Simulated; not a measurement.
# GaBNH (triplet): one geometry, many settings at a displaced geometry (v2), part 2 of 2

Gaussian basis; the settings change from run to run.

### 7 CCSD(T) on ROHF/cc-pVDZ

Input file in.yaml:

```yaml
crystal:
  periodic: [false, false, false]
  atoms:
    - {symbol: B, position_ang: [0.064583, -0.167044, 1.137893]}
    - {symbol: Ga, position_ang: [-0.100278, 0.036402, -0.794758]}
    - {symbol: N, position_ang: [-0.023684, -0.082670, -2.594293]}
    - {symbol: H, position_ang: [0.059379, 0.213312, 2.251158]}
basis:
  gaussian: {orbitals: cc-pVDZ, point_charges: [{charge: -1.00, position_ang: [4.942, -0.141, -0.310]}]}
magnetization: {spin_polarized: false, initial_magnetization: 2}
correlation: {method: ccsd_t, electrons: valence}
scf: {omitted_lower_state_checks: [cluster_reference]}
```

The run is started by

```bash
dft run in.yaml --threads 1 --pin off --events-out ev --progress --plain --max-ram 2393MiB
```

What it wrote:

```text
Functional definition: HF
  name "HF"
  cite "Fock, Z. Phys. 61, 126 (1930) doi:10.1007/BF01340294"
  parent pbe
  exchange = exact_x
  correlation = 0
these checks for a lower state are left out or cut short: cluster_reference
637 factors; integrals over basis functions are off by at most 7.0e-4 eV
mean field evaluation 1: about -54492.6952 eV, gradient 3.2e1 eV
mean field evaluation 2: about -54492.7188 eV, gradient 3.2e1 eV
mean field evaluation 4: about -54495.6431 eV, gradient 1.6e1 eV
mean field evaluation 8: about -54496.8942 eV, gradient 8.3e-1 eV
mean field evaluation 16: about -54496.9230 eV, gradient 1.5e-1 eV
mean field evaluation 32: about -54496.9911 eV, gradient 1.1e-2 eV
mean field evaluation 64: about -54496.9888 eV, gradient 8.6e-2 eV
mean field evaluation 96: about -54496.3282 eV, gradient 3.0e0 eV
mean field evaluation 128: about -54496.9697 eV, gradient 1.0e0 eV
mean field evaluation 160: about -54495.1146 eV, gradient 5.0e0 eV
mean field evaluation 192: about -54489.5772 eV, gradient 3.4e1 eV
mean field evaluation 224: about -54496.9342 eV, gradient 1.8e0 eV
mean field evaluation 256: about -54496.7544 eV, gradient 3.7e-1 eV
mean field evaluation 288: about -54496.9149 eV, gradient 1.2e-1 eV
mean field evaluation 320: about -54496.9443 eV, gradient 1.1e0 eV
mean field -54497.07763655 eV, -2002.7306636973 hartree, gradient 2.7e-6 eV, S^2 2.000000; 21 other end points of the search recorded, 0 dependent functions left out
11 core orbitals not correlated: weight in the atoms' cores, before any rotation towards them, 1.000 or more for the frozen orbitals, at most 0.000 for the correlated occupied ones
reference -54497.07763655 eV, -2002.7306636973 hartree; 12, 10 occupied and 37, 39 virtual orbitals, 637 factors
second order -6.63054947 eV of doubles, -0.11933257 eV of singles
cycle   1  -7.50657808 eV  change   -7.5e-1 eV  update   1.2e-1
cycle   2  -7.92921480 eV  change   -4.2e-1 eV  update   5.9e-2
cycle   3  -8.05821780 eV  change   -1.3e-1 eV  update   5.4e-2
cycle   4  -8.14920353 eV  change   -9.1e-2 eV  update   4.2e-2
cycle   5  -8.24143783 eV  change   -9.2e-2 eV  update   3.2e-2
cycle   6  -8.28920642 eV  change   -4.8e-2 eV  update   1.9e-2
cycle   7  -8.33604670 eV  change   -4.7e-2 eV  update   1.1e-2
cycle   8  -8.33585960 eV  change    1.9e-4 eV  update   6.5e-3
cycle   9  -8.34575839 eV  change   -9.9e-3 eV  update   5.1e-3
cycle  10  -8.34720569 eV  change   -1.4e-3 eV  update   4.3e-3
cycle  11  -8.34748440 eV  change   -2.8e-4 eV  update   4.2e-3
cycle  12  -8.34632435 eV  change    1.2e-3 eV  update   4.2e-3
cycle  13  -8.34525478 eV  change    1.1e-3 eV  update   4.0e-3
cycle  14  -8.34743343 eV  change   -2.2e-3 eV  update   3.1e-3
cycle  15  -8.34882894 eV  change   -1.4e-3 eV  update   2.4e-3
cycle  16  -8.34810960 eV  change    7.2e-4 eV  update   2.2e-3
cycle  17  -8.34780945 eV  change    3.0e-4 eV  update   2.0e-3
cycle  18  -8.34734587 eV  change    4.6e-4 eV  update   2.0e-3
cycle  19  -8.34793663 eV  change   -5.9e-4 eV  update   1.9e-3
cycle  20  -8.34892193 eV  change   -9.9e-4 eV  update   1.7e-3
cycle  21  -8.34942585 eV  change   -5.0e-4 eV  update   1.5e-3
cycle  22  -8.35003163 eV  change   -6.1e-4 eV  update   1.2e-3
cycle  23  -8.35021330 eV  change   -1.8e-4 eV  update   9.7e-4
cycle  24  -8.35077693 eV  change   -5.6e-4 eV  update   7.8e-4
cycle  25  -8.35107157 eV  change   -2.9e-4 eV  update   6.6e-4
cycle  26  -8.35116849 eV  change   -9.7e-5 eV  update   6.1e-4
cycle  27  -8.35114115 eV  change    2.7e-5 eV  update   5.9e-4
cycle  28  -8.35115937 eV  change   -1.8e-5 eV  update   5.9e-4
cycle  29  -8.35125733 eV  change   -9.8e-5 eV  update   5.9e-4
cycle  30  -8.35130848 eV  change   -5.1e-5 eV  update   5.7e-4
cycle  31  -8.35130226 eV  change    6.2e-6 eV  update   5.5e-4
cycle  32  -8.35128124 eV  change    2.1e-5 eV  update   5.4e-4
cycle  33  -8.35126942 eV  change    1.2e-5 eV  update   5.4e-4
cycle  34  -8.35135343 eV  change   -8.4e-5 eV  update   5.4e-4
cycle  35  -8.35150329 eV  change   -1.5e-4 eV  update   5.2e-4
cycle  36  -8.35188660 eV  change   -3.8e-4 eV  update   5.0e-4
cycle  37  -8.35205568 eV  change   -1.7e-4 eV  update   4.3e-4
cycle  38  -8.35224027 eV  change   -1.8e-4 eV  update   3.3e-4
cycle  39  -8.35217050 eV  change    7.0e-5 eV  update   2.3e-4
cycle  40  -8.35202408 eV  change    1.5e-4 eV  update   1.6e-4
cycle  41  -8.35187538 eV  change    1.5e-4 eV  update   9.4e-5
cycle  42  -8.35175518 eV  change    1.2e-4 eV  update   7.0e-5
cycle  43  -8.35168465 eV  change    7.1e-5 eV  update   5.4e-5
cycle  44  -8.35167293 eV  change    1.2e-5 eV  update   4.2e-5
cycle  45  -8.35166472 eV  change    8.2e-6 eV  update   2.9e-5
cycle  46  -8.35165247 eV  change    1.2e-5 eV  update   2.3e-5
cycle  47  -8.35163506 eV  change    1.7e-5 eV  update   1.7e-5
cycle  48  -8.35161661 eV  change    1.8e-5 eV  update   1.3e-5
cycle  49  -8.35160838 eV  change    8.2e-6 eV  update   1.0e-5
perturbative correction -0.43629993 eV, -0.0160337265 hartree
Total energy: -54505.86554486 eV, -2003.0536133709 hartree
Checks for a lower state left out: cluster_reference
```

It took 22 s on 1 thread of Arm Neoverse V1, shared host.

From the report: correlation -8.7879 eV; T1 0.095; largest double amplitude 0.12.

### 8 CISD/cc-pVDZ

Input file in.yaml:

```yaml
crystal:
  periodic: [false, false, false]
  atoms:
    - {symbol: B, position_ang: [0.064583, -0.167044, 1.137893]}
    - {symbol: Ga, position_ang: [-0.100278, 0.036402, -0.794758]}
    - {symbol: N, position_ang: [-0.023684, -0.082670, -2.594293]}
    - {symbol: H, position_ang: [0.059379, 0.213312, 2.251158]}
basis:
  gaussian: {orbitals: cc-pVDZ}
magnetization: {spin_polarized: false, initial_magnetization: 2}
correlation: {active_space: {ras: {orbitals: [5, 2, 37], electrons: 12, max_holes: 2, max_particles: 2}, fixed_orbitals: true}}
accuracy: high
```

Launched as before.

What it wrote:

```text
Functional definition: HF
  name "HF"
  cite "Fock, Z. Phys. 61, 126 (1930) doi:10.1007/BF01340294"
  parent pbe
  exchange = exact_x
  correlation = 0
1224 factors; integrals over basis functions are off by at most 4.4e-9 eV
mean field evaluation 1: about -54492.5642 eV, gradient 3.2e1 eV
mean field evaluation 2: about -54492.6003 eV, gradient 3.2e1 eV
mean field evaluation 4: about -54495.4360 eV, gradient 1.6e1 eV
mean field evaluation 8: about -54496.7812 eV, gradient 7.3e-1 eV
mean field evaluation 16: about -54496.8021 eV, gradient 3.1e-2 eV
mean field evaluation 32: about -54494.3256 eV, gradient 8.4e0 eV
mean field evaluation 64: about -54496.6404 eV, gradient 4.5e0 eV
mean field evaluation 96: about -54496.7788 eV, gradient 6.4e-1 eV
mean field evaluation 128: about -54494.2997 eV, gradient 1.5e1 eV
mean field evaluation 160: about -54496.7438 eV, gradient 5.4e-1 eV
mean field evaluation 192: about -54496.5854 eV, gradient 3.1e0 eV
mean field evaluation 224: about -54496.8024 eV, gradient 6.5e-2 eV
mean field evaluation 256: about -54496.7247 eV, gradient 2.0e0 eV
mean field evaluation 288: about -54496.8025 eV, gradient 9.5e-2 eV
mean field -54496.86424812 eV, -2002.7228218172 hartree, gradient 3.0e-8 eV, S^2 2.000000; 19 other end points of the search recorded, 0 dependent functions left out
reference -54496.86424812 eV, -2002.7228218172 hartree; 23, 21 occupied and 37, 39 virtual orbitals, 1224 factors
state -54503.46966680 eV, -2002.9655664763 hartree
Total energy: -54503.46966680 eV, -2002.9655664763 hartree
```

It took 18 s on 1 thread of Arm Neoverse V1, shared host.

From the report: 300,156 determinants.

### 9 The runs in one table

 † marks a result that the program doubts.

```
                                          level         correlated  functions  energy (eV)   time
                          CCSD on UHF/cc-pVDZ †  outside noble gas         60  -54504.8423   57 s
                              CASCI(6,4)/STO-3G                            29  -53863.3849  6.5 s
           CISD/cc-pVDZ (beside a point charge)  outside noble gas         60  -54503.5228   13 s
                        BCCD(T) on UHF/def2-SVP  outside noble gas         65  -54497.3614   81 s
                                    CISD/STO-3G                all         29  -53867.1713   11 s
CCSD(T) on ROHF/cc-pVDZ (beside a point charge)            valence         60  -54505.8655   22 s
                                   CISD/cc-pVDZ  outside noble gas         60  -54503.4697   18 s
```

### 10 What came out

What follows sums up all 2 parts.

| quantity | value |
| --- | --- |
| runs | 7 |
| quickest | CASCI(6,4)/STO-3G, 6.5 s |
| slowest | BCCD(T) on UHF/def2-SVP, 81 s |

What this shows: Total energies in different bases, with other cores or another treatment of relativity can't be set against each other. «valence» and «outside noble gas» are the program's key words; the logs give how many orbitals each freezes, and for Ga to Kr the 3d shell needn't follow the word's plain sense. BCCD(T) on UHF/def2-SVP took 12 times as long as CASCI(6,4)/STO-3G; the jobs differ in more than the method.
